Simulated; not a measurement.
**Sn: convergence and cost**

The task, for Sn: test the mixing step, then see how the length of the Broyden history moves the results.

Computed with an electronic-structure code (DFT PBE, scalar-relativistic, plane waves, PAW, unless a step's input says otherwise).

2 further runs of the same task are left out: 1 for a broken database entry, 1 set aside as unsound or not needed.

### Step 1. The system as given

It takes space group I4/mmm (No. 139, tetragonal). The conventional cell has a = 3.182 Å, b = 3.182 Å, c = 5.831 Å, α = 90.00°, β = 90.00°, γ = 90.00°. Around Sn (site symmetry 4/mmm) lie 4 Sn at 3.18 Å.

Structure file:

```
CELL_PARAMETERS angstrom
-1.59075 1.59075 2.91565
1.59075 -1.59075 2.91565
1.59075 1.59075 -2.91565
ATOMIC_POSITIONS crystal
Sn 0.00000 0.00000 0.00000
```

Source of the structure: the Crystallography Open Database. It is taken as it stands there.

### Step 2. The base input

input.yaml

```yaml
crystal:
  lattice:
    - [-1.59075, 1.59075, 2.91565]
    - [1.59075, -1.59075, 2.91565]
    - [1.59075, 1.59075, -2.91565]
  atoms:
    - { symbol: Sn, position: [0.0, 0.0, 0.0] }
basis:
  ecutwfc: 420
kpoints:
  mp_grid: { grid: [18, 18, 18] }
hamiltonian:
  xc: pbe
scf:
  occupations: { method: gaussian, width: 0.1 }
output:
  forces: true
  stress: true
  eigenvalues: true
  populations: true
  write_density: true
  write_potential: true
  elf: true
  volumetric_format: npy
```

Its results, from an earlier run: -6024.1073 eV/atom at zero smearing, pressure -1.63 GPa, largest force 0.000 eV/Å, no gap on the mesh, in 6 SCF cycles and 10 s.

### Step 3. Mixing step: 0.02

Edit input.yaml of step 2 so:

```diff
@@ -15,2 +15,6 @@
   occupations: { method: gaussian, width: 0.1 }
+  mixing: { beta: 0.02 }
+  max_iter: 120
+  lower_state_search: "off"
+  initial_density: { chi_scale: 0, normalization: atom }
 output:
@@ -19,6 +23 @@
   eigenvalues: true
-  populations: true
-  write_density: true
-  write_potential: true
-  elf: true
-  volumetric_format: npy
```

Launch:

```bash
$ dft run input.yaml --threads 1 --pin off --max-ram 2560MiB --backend cpu --events-out ev --progress --plain --runs-dir out
```

The program printed, cut to the lines that bear on the results:

```text
Warning: RAYON_NUM_THREADS=1 ignored (pool sized by the plan → 1); use --threads N
[...]
Pseudopotentials: kind: paw
Pseudopotential: Sn, paw, valence charge 14, recommended cutoff 420 eV (normal), Sn.paw
Functional definition: PBE
[...]
Crystal: 1 atoms, lattice volume = 29.512 Å³
Basis set: ecut = 420 eV, 581 PW (Γ), exchange–correlation on 50×50×50 points (8 copies of the dense FFT grid, shifted against one another)
Bands: 11, of which v1, the nominal top of the filled ones, is band 7 counted from 1 (6 counted from 0)
Symmetry: 16 space group operations
Space group: I4/mmm (ITA 139), of the structure as read, at distance tolerance 3.1e-5 Å
k-points: 480 of 5832
[...]
SCF iter   1: F=—  HF=-6024.119714 eV  |F-HF|=—  |Δ(HF+E_count)|=         —  Δρ=1.02e-2  dr2=3.82e-2  ethr=3.10e-3  ⟨swp⟩=5.0  Hψ=31113  notcnv=0
[...]
SCF iter  13: F=-6024.108760 eV  HF=-6024.108760 eV  |F-HF|=5.32e-9  |Δ(HF+E_count)|=   1.09e-7  Δρ=6.03e-6  dr2=1.27e-8  ethr=7.14e-10  ⟨swp⟩=6.2  Hψ=22954  notcnv=0
[...]
SCF converged after 13 iterations
Free energy (F): -6024.108760 eV
[...]
E sigma→0 (E₀):  -6024.107292 eV
Entropy (-TS):   -0.002936 eV (-2.936 meV/atom)
Fermi energy:    9.721515 eV
[...]
--- Forces (eV/Å), atoms counted from 1 ---
  atom   1  Sn     0.00000000     0.00000000     0.00000000
[...]
--- Stress (GPa, compression-positive) ---
       -0.712345      -0.000000       0.000000
       -0.000000      -0.712345      -0.000000
        0.000000      -0.000000      -3.477658
  P = ⅓ Tr σ = -1.6341 GPa (-16.341 kbar)
--- Band table (eV; the first three rows and the last of 480) ---
  k-point 0: bands = ["-11.9411", "-11.8603", "-11.7738", "-11.7738", "-11.6873", "-0.8764", "15.4660", "16.9749", "16.9749", "20.2584", "20.7204"]
[...]
```

Run time: 10 s. Hardware: 1 thread of Intel Xeon at 2.70GHz, shared host; peak memory 0.43 GiB.

Result: -6024.1073 eV/atom at zero smearing, pressure -1.63 GPa and no gap on the mesh.

### Step 4. Mixing step set to 0.05

Edit input.yaml of step 3 so:

```diff
@@ -15,3 +15,3 @@
   occupations: { method: gaussian, width: 0.1 }
-  mixing: { beta: 0.02 }
+  mixing: { beta: 0.05 }
   max_iter: 120
```

Launch:

```bash
$ dft run input.yaml --threads 1 --pin off --max-ram 2560MiB --backend cpu --events-out ev --progress --plain --runs-dir out
```

The program printed, cut to the lines that bear on the results:

```text
Warning: RAYON_NUM_THREADS=1 ignored (pool sized by the plan → 1); use --threads N
[...]
[... 3 set-up lines as earlier in the session ...]
[...]
Crystal: 1 atoms, lattice volume = 29.512 Å³
Basis set: ecut = 420 eV, 581 PW (Γ), exchange–correlation on 50×50×50 points (8 copies of the dense FFT grid, shifted against one another)
Bands: 11, of which v1, the nominal top of the filled ones, is band 7 counted from 1 (6 counted from 0)
[... 2 set-up lines as earlier in the session ...]
k-points: 480 of 5832
[...]
SCF iter   1: F=—  HF=-6024.119714 eV  |F-HF|=—  |Δ(HF+E_count)|=         —  Δρ=1.02e-2  dr2=3.82e-2  ethr=3.10e-3  ⟨swp⟩=5.0  Hψ=31113  notcnv=0
[...]
SCF iter   7: F=-6024.108760 eV  HF=-6024.108760 eV  |F-HF|=3.64e-8  |Δ(HF+E_count)|=   4.38e-7  Δρ=1.26e-5  dr2=3.24e-8  ethr=7.14e-10  ⟨swp⟩=7.2  Hψ=26548  notcnv=0
[...]
SCF converged after 7 iterations
Free energy (F): -6024.108760 eV
[...]
E sigma→0 (E₀):  -6024.107292 eV
Entropy (-TS):   -0.002936 eV (-2.936 meV/atom)
Fermi energy:    9.721531 eV
[...]
--- Forces (eV/Å), atoms counted from 1 ---
  atom   1  Sn     0.00000000     0.00000000    -0.00000000
[...]
--- Stress (GPa, compression-positive) ---
       -0.712349       0.000000      -0.000000
        0.000000      -0.712349      -0.000000
        0.000000      -0.000000      -3.477683
  P = ⅓ Tr σ = -1.6341 GPa (-16.341 kbar)
--- Band table (eV; the first three rows and the last of 480) ---
  k-point 0: bands = ["-11.9410", "-11.8603", "-11.7737", "-11.7737", "-11.6872", "-0.8764", "15.4660", "16.9749", "16.9749", "20.2583", "20.7204"]
[...]
```

It took 8.7 s on 1 thread of Intel Xeon at 2.70GHz, shared host; peak memory 0.43 GiB.

Result: -6024.1073 eV/atom at zero smearing, pressure -1.63 GPa and no gap on the mesh.

### Step 5. Mixing step: 0.2

Edit input.yaml of step 4 so:

```diff
@@ -15,3 +15,3 @@
   occupations: { method: gaussian, width: 0.1 }
-  mixing: { beta: 0.05 }
+  mixing: { beta: 0.2 }
   max_iter: 120
```

Launch:

```bash
$ dft run input.yaml --threads 1 --pin off --max-ram 2560MiB --backend cpu --events-out ev --progress --plain --runs-dir out
```

The program printed, cut to the lines that bear on the results:

```text
Warning: RAYON_NUM_THREADS=1 ignored (pool sized by the plan → 1); use --threads N
[...]
[... 3 set-up lines as earlier in the session ...]
[...]
Crystal: 1 atoms, lattice volume = 29.512 Å³
Basis set: ecut = 420 eV, 581 PW (Γ), exchange–correlation on 50×50×50 points (8 copies of the dense FFT grid, shifted against one another)
Bands: 11, of which v1, the nominal top of the filled ones, is band 7 counted from 1 (6 counted from 0)
[... 2 set-up lines as earlier in the session ...]
k-points: 480 of 5832
[...]
SCF iter   1: F=—  HF=-6024.119714 eV  |F-HF|=—  |Δ(HF+E_count)|=         —  Δρ=1.02e-2  dr2=3.82e-2  ethr=3.10e-3  ⟨swp⟩=5.0  Hψ=31113  notcnv=0
[...]
SCF iter   7: F=-6024.108760 eV  HF=-6024.108760 eV  |F-HF|=2.90e-9  |Δ(HF+E_count)|=   1.16e-7  Δρ=8.36e-6  dr2=1.96e-8  ethr=7.14e-10  ⟨swp⟩=6.9  Hψ=25923  notcnv=0
[...]
SCF converged after 7 iterations
Free energy (F): -6024.108760 eV
[...]
E sigma→0 (E₀):  -6024.107292 eV
Entropy (-TS):   -0.002936 eV (-2.936 meV/atom)
Fermi energy:    9.721508 eV
[...]
--- Forces (eV/Å), atoms counted from 1 ---
  atom   1  Sn     0.00000000     0.00000000     0.00000000
[...]
--- Stress (GPa, compression-positive) ---
       -0.712297      -0.000000       0.000000
       -0.000000      -0.712297      -0.000000
        0.000000       0.000000      -3.477774
  P = ⅓ Tr σ = -1.6341 GPa (-16.341 kbar)
--- Band table (eV; the first three rows and the last of 480) ---
  k-point 0: bands = ["-11.9413", "-11.8606", "-11.7740", "-11.7740", "-11.6875", "-0.8764", "15.4660", "16.9749", "16.9749", "20.2584", "20.7204"]
[...]
```

It took 9 s on 1 thread of Intel Xeon at 2.70GHz, shared host; peak memory 0.43 GiB.

This run gives -6024.1073 eV/atom at zero smearing, pressure -1.63 GPa and no gap on the mesh.

### Step 6. Mixing step set to 0.6

Edit input.yaml of step 5 so:

```diff
@@ -15,3 +15,3 @@
   occupations: { method: gaussian, width: 0.1 }
-  mixing: { beta: 0.2 }
+  mixing: { beta: 0.6 }
   max_iter: 120
```

Launch:

```bash
$ dft run input.yaml --threads 1 --pin off --max-ram 2560MiB --backend cpu --events-out ev --progress --plain --runs-dir out
```

The program printed, cut to the lines that bear on the results:

```text
Warning: RAYON_NUM_THREADS=1 ignored (pool sized by the plan → 1); use --threads N
[...]
[... 3 set-up lines as earlier in the session ...]
[...]
Crystal: 1 atoms, lattice volume = 29.512 Å³
Basis set: ecut = 420 eV, 581 PW (Γ), exchange–correlation on 50×50×50 points (8 copies of the dense FFT grid, shifted against one another)
Bands: 11, of which v1, the nominal top of the filled ones, is band 7 counted from 1 (6 counted from 0)
[... 2 set-up lines as earlier in the session ...]
k-points: 480 of 5832
[...]
SCF iter   1: F=—  HF=-6024.119714 eV  |F-HF|=—  |Δ(HF+E_count)|=         —  Δρ=1.02e-2  dr2=3.82e-2  ethr=3.10e-3  ⟨swp⟩=5.0  Hψ=31113  notcnv=0
[...]
SCF iter   6: F=-6024.108760 eV  HF=-6024.108760 eV  |F-HF|=8.20e-9  |Δ(HF+E_count)|=   3.06e-7  Δρ=1.15e-5  dr2=3.72e-8  ethr=7.14e-10  ⟨swp⟩=7.3  Hψ=26967  notcnv=0
[...]
SCF converged after 6 iterations
Free energy (F): -6024.108760 eV
[...]
E sigma→0 (E₀):  -6024.107292 eV
Entropy (-TS):   -0.002936 eV (-2.936 meV/atom)
Fermi energy:    9.721499 eV
[...]
--- Forces (eV/Å), atoms counted from 1 ---
  atom   1  Sn     0.00000000     0.00000000     0.00000000
[...]
--- Stress (GPa, compression-positive) ---
       -0.712275       0.000000       0.000000
        0.000000      -0.712275       0.000000
        0.000000       0.000000      -3.477819
  P = ⅓ Tr σ = -1.6341 GPa (-16.341 kbar)
--- Band table (eV; the first three rows and the last of 480) ---
  k-point 0: bands = ["-11.9414", "-11.8607", "-11.7741", "-11.7741", "-11.6876", "-0.8765", "15.4659", "16.9749", "16.9749", "20.2584", "20.7204"]
[...]
```

It took 7.6 s on 1 thread of Intel Xeon at 2.70GHz, shared host; peak memory 0.43 GiB.

This run gives -6024.1073 eV/atom at zero smearing, pressure -1.63 GPa and no gap on the mesh.

### Step 7. Mixing step: 0.8

Edit input.yaml of step 6 so:

```diff
@@ -15,3 +15,3 @@
   occupations: { method: gaussian, width: 0.1 }
-  mixing: { beta: 0.6 }
+  mixing: { beta: 0.8 }
   max_iter: 120
```

Launch:

```bash
$ dft run input.yaml --threads 1 --pin off --max-ram 2560MiB --backend cpu --events-out ev --progress --plain --runs-dir out
```

The program printed, cut to the lines that bear on the results:

```text
Warning: RAYON_NUM_THREADS=1 ignored (pool sized by the plan → 1); use --threads N
[...]
[... 3 set-up lines as earlier in the session ...]
[...]
Crystal: 1 atoms, lattice volume = 29.512 Å³
Basis set: ecut = 420 eV, 581 PW (Γ), exchange–correlation on 50×50×50 points (8 copies of the dense FFT grid, shifted against one another)
Bands: 11, of which v1, the nominal top of the filled ones, is band 7 counted from 1 (6 counted from 0)
[... 2 set-up lines as earlier in the session ...]
k-points: 480 of 5832
[...]
SCF iter   1: F=—  HF=-6024.119714 eV  |F-HF|=—  |Δ(HF+E_count)|=         —  Δρ=1.02e-2  dr2=3.82e-2  ethr=3.10e-3  ⟨swp⟩=5.0  Hψ=31113  notcnv=0
[...]
SCF iter   6: F=-6024.108760 eV  HF=-6024.108760 eV  |F-HF|=2.60e-8  |Δ(HF+E_count)|=   1.44e-7  Δρ=1.38e-5  dr2=5.83e-8  ethr=7.14e-10  ⟨swp⟩=7.4  Hψ=27523  notcnv=0
[...]
SCF converged after 6 iterations
Free energy (F): -6024.108760 eV
[...]
E sigma→0 (E₀):  -6024.107292 eV
Entropy (-TS):   -0.002936 eV (-2.936 meV/atom)
Fermi energy:    9.721479 eV
[...]
--- Forces (eV/Å), atoms counted from 1 ---
  atom   1  Sn     0.00000000     0.00000000     0.00000000
[...]
--- Stress (GPa, compression-positive) ---
       -0.712260      -0.000000       0.000000
       -0.000000      -0.712260       0.000000
        0.000000       0.000000      -3.477878
  P = ⅓ Tr σ = -1.6341 GPa (-16.341 kbar)
--- Band table (eV; the first three rows and the last of 480) ---
  k-point 0: bands = ["-11.9415", "-11.8608", "-11.7743", "-11.7743", "-11.6878", "-0.8765", "15.4659", "16.9748", "16.9749", "20.2583", "20.7203"]
[...]
```

It took 7.5 s on 1 thread of Intel Xeon at 2.70GHz, shared host; peak memory 0.43 GiB.

Read-out: -6024.1073 eV/atom at zero smearing, pressure -1.63 GPa and no gap on the mesh.

(Continued in part 2 of 2.)
